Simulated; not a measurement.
# SnO: pulling the crystal apart, part 2 of 3

The task, for SnO: open the crystal across a (0 0 1) plane.

DFT LDA, scalar-relativistic, plane waves, PAW. The steps go on from the part before.

## 9. Point d = 6.00 Å

Input file input.yaml:

```yaml
crystal:
  lattice:
    - [-3.802, 0.0, 0.0]
    - [0.0, -3.802, 0.0]
    - [0.0, 0.0, 15.672]
  atoms:
    - { symbol: Sn, position: [0.0, 0.5, 0.5364590352] }
    - { symbol: Sn, position: [0.0, 0.5, 0.2278832312] }
    - { symbol: Sn, position: [0.5, 0.0, 0.0806925727] }
    - { symbol: Sn, position: [0.5, 0.0, 0.3892683767] }
    - { symbol: O, position: [0.0, 0.0, 0.462863706] }
    - { symbol: O, position: [0.0, 0.0, 0.154287902] }
    - { symbol: O, position: [0.5, 0.5, 0.462863706] }
    - { symbol: O, position: [0.5, 0.5, 0.154287902] }
basis:
  ecutwfc: 420
kpoints:
  mp_grid: { grid: [9, 9, 4] }
hamiltonian:
  xc: lda
scf:
  occupations: { method: gaussian, width: 0.03 }
output:
  forces: true
  stress: true
  eigenvalues: true
  write_density: true
  write_potential: true
  elf: true
  volumetric_format: npy
```

Started as:

```
dft run input.yaml --threads 2 --pin off --max-ram 5120MiB --backend cpu --events-out ev --progress --plain --runs-dir out
```

Log:

```text
[... 33 lines left out ...]
SCF 1 converged in 8 iterations: F = -25739.165533 eV  dr2 = 1.28e-8
SCF converged after 8 iterations
Free energy (F): -25739.165533 eV
Harris-Foulkes:  -25739.165533 eV  (|F-HF|=4.14e-9)
Internal energy: -25739.165533 eV  (E = F + TS)
E sigma→0 (E₀):  -25739.165533 eV
Fermi energy:    4.492560 eV
--- Per-component energies (eV) ---
  E_band       = -812.122103
  E_kinetic    = 1447.167453
  E_local      = -23560.174224  (includes V_loc(G=0)·N_el)
  E_nonlocal   = 89.009295
  E_hartree    = 11771.720122
  E_xc         = -1805.378205
  E_vxc        = -766.330060  (∫ρ·V_xc dr)
  E_paw        = -16566.792856  (= ΣΔE_a)
  E_vpaw       = -1565.242742  (= ΣTr[D̂ρ^β])
  E_aug_tail   = 0.009833  (compensation charges beyond the density's cutoff)
  E_ewald      = 2883.185770
  E_core_change = 2.087279  (= ΣΔE_core)
  E_smearing   = -0.000000  (= −TS)
  E_closure    = -0.000000  (closes the sum)
  Σ components = -25739.165533   (vs F -25739.165533, Δ=0.00e0)
--- Forces (eV/Å), atoms counted from 1 ---
  atom   1  Sn     0.00000000     0.00000000    -0.23591851
  atom   2  Sn     0.00000000     0.00000000    -0.15196849
  atom   3  Sn     0.00000000     0.00000000     0.23591851
  atom   4  Sn     0.00000000     0.00000000     0.15196849
  atom   5  O      0.00000000     0.00000000    -0.02666985
  atom   6  O      0.00000000     0.00000000     0.02666985
  atom   7  O      0.00000000     0.00000000    -0.02666985
  atom   8  O      0.00000000     0.00000000     0.02666985
  max |Σ_I F_I| component: 1.94e-16 eV/Å
--- Stress (GPa, compression-positive) ---
       -1.943454       0.000000       0.000000
        0.000000      -1.943454       0.000000
        0.000000       0.000000      -1.106460
  P = ⅓ Tr σ = -1.6645 GPa (-16.645 kbar)
--- Band table (eV; the first three rows and the last of 45) ---
  k-point 0: bands = ["-17.5247", "-17.5152", "-17.1102", "-17.1019", "-17.0940", "-17.0940", "-17.0707", "-17.0707", "-17.0514", "-17.0435", "-17.0374", "-17.0210", "-16.9958", "-16.9921", "-16.9830", "-16.9821", "-16.9821", "-16.9803", "-16.9699", "-16.9699", "-15.6620", "-15.6416", "-12.8866", "-12.8862", "-4.6189", "-3.8034", "-1.9509", "-1.9509", "-1.8916", "-1.8916", "-1.5045", "0.1402", "0.8052", "0.8396", "1.1504", "1.1504", "1.1597", "1.1597", "2.6326", "3.8302", "5.8852", "5.9729", "6.1841", "7.6494", "7.6494", "8.4114", "8.4814", "9.0475"]
  k-point 1: bands = ["-17.5247", "-17.5152", "-17.1102", "-17.1019", "-17.0940", "-17.0940", "-17.0707", "-17.0707", "-17.0514", "-17.0435", "-17.0374", "-17.0210", "-16.9958", "-16.9921", "-16.9830", "-16.9821", "-16.9821", "-16.9803", "-16.9700", "-16.9700", "-15.6620", "-15.6416", "-12.8866", "-12.8862", "-4.6189", "-3.8034", "-1.9509", "-1.9509", "-1.8917", "-1.8917", "-1.5043", "0.1395", "0.8050", "0.8391", "1.1504", "1.1504", "1.1597", "1.1597", "2.6356", "3.8260", "5.8860", "5.9329", "6.2388", "7.6495", "7.6495", "8.3798", "8.4562", "9.0472"]
  k-point 2: bands = ["-17.5247", "-17.5152", "-17.1102", "-17.1019", "-17.0940", "-17.0940", "-17.0707", "-17.0707", "-17.0514", "-17.0435", "-17.0374", "-17.0210", "-16.9958", "-16.9921", "-16.9830", "-16.9821", "-16.9821", "-16.9803", "-16.9700", "-16.9700", "-15.6620", "-15.6416", "-12.8866", "-12.8862", "-4.6189", "-3.8036", "-1.9510", "-1.9510", "-1.8918", "-1.8918", "-1.5040", "0.1388", "0.8046", "0.8389", "1.1504", "1.1504", "1.1597", "1.1597", "2.6387", "3.8214", "5.8893", "5.9010", "6.2833", "7.6495", "7.6495", "8.3355", "8.4476", "9.0470"]
  k-point 44: bands = ["-17.4645", "-17.4554", "-17.4495", "-17.4405", "-17.0791", "-17.0779", "-17.0507", "-17.0499", "-17.0492", "-17.0482", "-17.0186", "-17.0182", "-16.9824", "-16.9813", "-16.9715", "-16.9705", "-16.9602", "-16.9578", "-16.9358", "-16.9358", "-13.9129", "-13.8894", "-13.8235", "-13.8013", "-4.8088", "-4.7621", "-4.7212", "-4.6661", "-1.3134", "-1.1355", "-1.0296", "-0.9023", "1.6621", "1.6777", "1.8197", "1.8200", "1.8908", "1.9090", "2.3769", "2.5051", "5.1179", "5.1840", "6.6711", "6.8861", "7.7348", "7.8157", "8.8963", "9.1833"]
```

Run time: 19 s. Hardware: 2 threads of Arm Neoverse V2, shared host; peak memory 0.62 GiB.

Density in a lattice plane of the grid's cell (edges 3.80 and 15.67 Å, at 0.000 of the third edge), which holds Sn and O.

Ten even steps from '0' (0.00 e/Å³) to '9' (13.99 e/Å³):
```
000000
000000
000000
000000
000000
000000
000000
000000
000000
100000
410001
001910
000200
000000
000000
000000
510001
001710
000400
000000
```
Columns run along the first of these edges and rows up along the second, over one cell in 6 and 20 even steps from the bottom left corner. Atoms in the plane (fractional): Sn at (0.50, 0.08), Sn at (0.50, 0.39), O at (0.00, 0.46), O at (0.00, 0.15).

ELF in the same plane.

Ten even steps from '0' (0.00) to '9' (0.95):
```
039993
004740
000000
000000
000000
000000
000000
000000
100000
871017
481218
521012
034143
016761
000000
860006
281118
732023
033033
068786
```
Columns run along the first of these edges and rows up along the second, over one cell in 6 and 20 even steps from the bottom left corner. Atoms in the plane (fractional): Sn at (0.50, 0.08), Sn at (0.50, 0.39), O at (0.00, 0.46), O at (0.00, 0.15).

Both are smooth fields of the valence electrons: close to the nuclei they are not physical.

The highest ELF values outside the cores: 0.95 outside the outer layer, 2.1 Å from Sn; 0.83 in the shell around O, 0.6 Å from O; 0.76 beside Sn, off the lines to its neighbours, 1.5 Å from Sn.

## 10. At d = -0.30 Å

Input file input.yaml:

```yaml
crystal:
  lattice:
    - [-3.802, 0.0, 0.0]
    - [0.0, -3.802, 0.0]
    - [0.0, 0.0, 9.372]
  atoms:
    - { symbol: Sn, position: [0.0, 0.5, 0.897074904] }
    - { symbol: Sn, position: [0.0, 0.5, 0.3810697823] }
    - { symbol: Sn, position: [0.5, 0.0, 0.1349353393] }
    - { symbol: Sn, position: [0.5, 0.0, 0.6509404609] }
    - { symbol: O, position: [0.0, 0.0, 0.7740076825] }
    - { symbol: O, position: [0.0, 0.0, 0.2580025608] }
    - { symbol: O, position: [0.5, 0.5, 0.7740076825] }
    - { symbol: O, position: [0.5, 0.5, 0.2580025608] }
basis:
  ecutwfc: 420
kpoints:
  mp_grid: { grid: [9, 9, 4] }
hamiltonian:
  xc: lda
scf:
  occupations: { method: gaussian, width: 0.03 }
output:
  forces: true
  stress: true
  eigenvalues: true
```

Started as:

```
dft run input.yaml --threads 2 --pin off --max-ram 5120MiB --backend cpu --events-out ev --progress --plain --runs-dir out
```

Log, cut to the lines that bear on the results:

```text
Warning: RAYON_NUM_THREADS=2 ignored (pool sized by the plan → 2); use --threads N
[...]
Pseudopotentials: kind: paw
Pseudopotential: Sn, paw, valence charge 14, recommended cutoff 420 eV (normal), Sn.paw
Pseudopotential: O, paw, valence charge 6, recommended cutoff 420 eV (normal), O.paw
Functional definition: SPW92
[...]
Crystal: 8 atoms, lattice volume = 135.474 Å³
Basis set: ecut = 420 eV, 2647 PW (Γ)
[...]
  atom   5  O      0.00000000     0.00000000    -0.04582295
  atom   6  O      0.00000000     0.00000000     0.04582295
  atom   7  O     -0.00000000     0.00000000    -0.04582295
  atom   8  O      0.00000000     0.00000000     0.04582295
[...]
--- Stress (GPa, compression-positive) ---
       -2.738727       0.000000       0.000000
        0.000000      -2.738727       0.000000
        0.000000       0.000000      -2.035577
  P = ⅓ Tr σ = -2.5043 GPa (-25.043 kbar)
--- Band table (eV; the first three rows and the last of 45) ---
[...]
```

Run time: 7.8 s. Hardware: 2 threads of Arm Neoverse V2, shared host; peak memory 0.46 GiB.

## 11. d = 0.25 Å

Input file input.yaml:

```yaml
crystal:
  lattice:
    - [-3.802, 0.0, 0.0]
    - [0.0, -3.802, 0.0]
    - [0.0, 0.0, 9.922]
  atoms:
    - { symbol: Sn, position: [0.0, 0.5, 0.8473479137] }
    - { symbol: Sn, position: [0.0, 0.5, 0.3599461802] }
    - { symbol: Sn, position: [0.5, 0.0, 0.1274555533] }
    - { symbol: Sn, position: [0.5, 0.0, 0.6148572868] }
    - { symbol: O, position: [0.0, 0.0, 0.7311026003] }
    - { symbol: O, position: [0.0, 0.0, 0.2437008668] }
    - { symbol: O, position: [0.5, 0.5, 0.7311026003] }
    - { symbol: O, position: [0.5, 0.5, 0.2437008668] }
basis:
  ecutwfc: 420
kpoints:
  mp_grid: { grid: [9, 9, 4] }
hamiltonian:
  xc: lda
scf:
  occupations: { method: gaussian, width: 0.03 }
output:
  forces: true
  stress: true
  eigenvalues: true
```

Started as:

```
dft run input.yaml --threads 2 --pin off --max-ram 5120MiB --backend cpu --events-out ev --progress --plain --runs-dir out
```

Log, cut to the lines that bear on the results:

```text
Warning: RAYON_NUM_THREADS=2 ignored (pool sized by the plan → 2); use --threads N
[...]
Pseudopotentials: kind: paw
Pseudopotential: Sn, paw, valence charge 14, recommended cutoff 420 eV (normal), Sn.paw
Pseudopotential: O, paw, valence charge 6, recommended cutoff 420 eV (normal), O.paw
Functional definition: SPW92
[...]
Crystal: 8 atoms, lattice volume = 143.425 Å³
Basis set: ecut = 420 eV, 2777 PW (Γ)
[...]
  atom   5  O      0.00000000     0.00000000     0.01320687
  atom   6  O      0.00000000     0.00000000    -0.01320687
  atom   7  O      0.00000000     0.00000000     0.01320687
  atom   8  O      0.00000000     0.00000000    -0.01320687
[...]
--- Stress (GPa, compression-positive) ---
       -2.887071       0.000000       0.000000
        0.000000      -2.887071       0.000000
        0.000000       0.000000      -2.944323
  P = ⅓ Tr σ = -2.9062 GPa (-29.062 kbar)
--- Band table (eV; the first three rows and the last of 45) ---
[...]
```

Wall time 9.1 s (2 threads of Arm Neoverse V2, shared host); peak memory 0.47 GiB.

## 12. Changed: mp_grid.shift [0.5, 0.5, 0.5]

input.yaml, as its differences from that of step 11:

```diff
@@ -17,3 +17,3 @@
 kpoints:
-  mp_grid: { grid: [9, 9, 4] }
+  mp_grid: { grid: [9, 9, 4], shift: [0.5, 0.5, 0.5] }
 hamiltonian:
@@ -24,3 +24,3 @@
   forces: true
+  eigenvalues: true
   stress: true
-  eigenvalues: true
```

Started as:

```
dft run input.yaml --threads 2 --pin off --max-ram 5120MiB --backend cpu --events-out ev --progress --plain --runs-dir out
```

Log, cut to the lines that bear on the results:

```text
Warning: RAYON_NUM_THREADS=2 ignored (pool sized by the plan → 2); use --threads N
[...]
Pseudopotentials: kind: paw
Pseudopotential: Sn, paw, valence charge 14, recommended cutoff 420 eV (normal), Sn.paw
Pseudopotential: O, paw, valence charge 6, recommended cutoff 420 eV (normal), O.paw
Functional definition: SPW92
[...]
Crystal: 8 atoms, lattice volume = 143.425 Å³
Basis set: ecut = 420 eV, 2777 PW (Γ)
[...]
  atom   5  O      0.00000000     0.00000000     0.01312399
  atom   6  O      0.00000000     0.00000000    -0.01312399
  atom   7  O      0.00000000     0.00000000     0.01312399
  atom   8  O      0.00000000     0.00000000    -0.01312399
[...]
--- Stress (GPa, compression-positive) ---
       -2.886423       0.000000       0.000000
        0.000000      -2.886423       0.000000
        0.000000       0.000000      -2.945081
  P = ⅓ Tr σ = -2.9060 GPa (-29.060 kbar)
--- Band table (eV; the first three rows and the last of 30) ---
[...]
```

It took 5.8 s on 2 threads of Arm Neoverse V2, shared host; peak memory 0.42 GiB.

```tsv
run	ending	energy change	pressure (GPa)	gap (eV)	force (eV/Å)	cycles	time
step 11	converged	0	-2.9	0.41	0.23	7	9.1 s
variant	converged	0.0 meV/atom	-2.9	0.35	0.23	7	5.8 s
```

Changing the k-point mesh moves the energy by 0.0 meV/atom, and the gap on the mesh goes from 0.41 to 0.35 eV. The energy is not variational in the mesh, so the sign tells nothing. A gap read on a mesh depends on which points the mesh holds, and a coarse mesh shifts the density too. Cost: 5.8 s against 9.1 s.

## 13. Point d = 1.50 Å

Input file input.yaml:

```yaml
crystal:
  lattice:
    - [-3.802, 0.0, 0.0]
    - [0.0, -3.802, 0.0]
    - [0.0, 0.0, 11.172]
  atoms:
    - { symbol: Sn, position: [0.0, 0.5, 0.7525408163] }
    - { symbol: Sn, position: [0.0, 0.5, 0.3196729323] }
    - { symbol: Sn, position: [0.5, 0.0, 0.1131949517] }
    - { symbol: Sn, position: [0.5, 0.0, 0.5460628357] }
    - { symbol: O, position: [0.0, 0.0, 0.649301826] }
    - { symbol: O, position: [0.0, 0.0, 0.216433942] }
    - { symbol: O, position: [0.5, 0.5, 0.649301826] }
    - { symbol: O, position: [0.5, 0.5, 0.216433942] }
basis:
  ecutwfc: 420
kpoints:
  mp_grid: { grid: [9, 9, 4] }
hamiltonian:
  xc: lda
scf:
  occupations: { method: gaussian, width: 0.03 }
output:
  forces: true
  stress: true
  eigenvalues: true
```

Started as:

```
dft run input.yaml --threads 2 --pin off --max-ram 5120MiB --backend cpu --events-out ev --progress --plain --runs-dir out
```

Log, cut to the lines that bear on the results:

```text
[...]
SCF converged after 7 iterations
Free energy (F): -25739.292517 eV
[...]
E sigma→0 (E₀):  -25739.292517 eV
Fermi energy:    8.008142 eV
[...]
--- Forces (eV/Å), atoms counted from 1 ---
  atom   1  Sn     0.00000000     0.00000000    -0.13458402
  atom   2  Sn    -0.00000000     0.00000000    -0.16252755
  atom   3  Sn     0.00000000     0.00000000     0.13458402
[...]
  atom   5  O      0.00000000     0.00000000    -0.01298555
  atom   6  O      0.00000000     0.00000000     0.01298555
  atom   7  O      0.00000000     0.00000000    -0.01298555
  atom   8  O      0.00000000     0.00000000     0.01298555
[...]
--- Stress (GPa, compression-positive) ---
       -2.722340       0.000000       0.000000
        0.000000      -2.722340       0.000000
        0.000000       0.000000      -2.215367
  P = ⅓ Tr σ = -2.5533 GPa (-25.533 kbar)
--- Band table (eV; the first three rows and the last of 45) ---
[...]
```

It took 9.8 s on 2 threads of Arm Neoverse V2, shared host; peak memory 0.5 GiB.

## 14. d = 4.50 Å

Input file input.yaml:

```yaml
crystal:
  lattice:
    - [-3.802, 0.0, 0.0]
    - [0.0, -3.802, 0.0]
    - [0.0, 0.0, 14.172]
  atoms:
    - { symbol: Sn, position: [0.0, 0.5, 0.5932392041] }
    - { symbol: Sn, position: [0.0, 0.5, 0.2520029636] }
    - { symbol: Sn, position: [0.5, 0.0, 0.0892332769] }
    - { symbol: Sn, position: [0.5, 0.0, 0.4304695174] }
    - { symbol: O, position: [0.0, 0.0, 0.5118543607] }
    - { symbol: O, position: [0.0, 0.0, 0.1706181202] }
    - { symbol: O, position: [0.5, 0.5, 0.5118543607] }
    - { symbol: O, position: [0.5, 0.5, 0.1706181202] }
basis:
  ecutwfc: 420
kpoints:
  mp_grid: { grid: [9, 9, 4] }
hamiltonian:
  xc: lda
scf:
  occupations: { method: gaussian, width: 0.03 }
output:
  forces: true
  stress: true
  eigenvalues: true
```

Started as:

```
dft run input.yaml --threads 2 --pin off --max-ram 5120MiB --backend cpu --events-out ev --progress --plain --runs-dir out
```

Log, cut to the lines that bear on the results:

```text
[...]
SCF converged after 8 iterations
Free energy (F): -25739.167187 eV
[...]
E sigma→0 (E₀):  -25739.167187 eV
Fermi energy:    5.416079 eV
[...]
--- Forces (eV/Å), atoms counted from 1 ---
  atom   1  Sn     0.00000000     0.00000000    -0.23299257
  atom   2  Sn     0.00000000     0.00000000    -0.15247750
  atom   3  Sn     0.00000000     0.00000000     0.23299257
[...]
  atom   5  O      0.00000000     0.00000000    -0.02694497
  atom   6  O      0.00000000     0.00000000     0.02694497
  atom   7  O      0.00000000     0.00000000    -0.02694497
  atom   8  O      0.00000000     0.00000000     0.02694497
[...]
--- Stress (GPa, compression-positive) ---
       -2.149454       0.000000       0.000000
        0.000000      -2.149454       0.000000
        0.000000       0.000000      -1.238636
  P = ⅓ Tr σ = -1.8458 GPa (-18.458 kbar)
--- Band table (eV; the first three rows and the last of 45) ---
[...]
```

Run time: 14 s. Hardware: 2 threads of Arm Neoverse V2, shared host; peak memory 0.58 GiB.

[end of part 2 of 3]
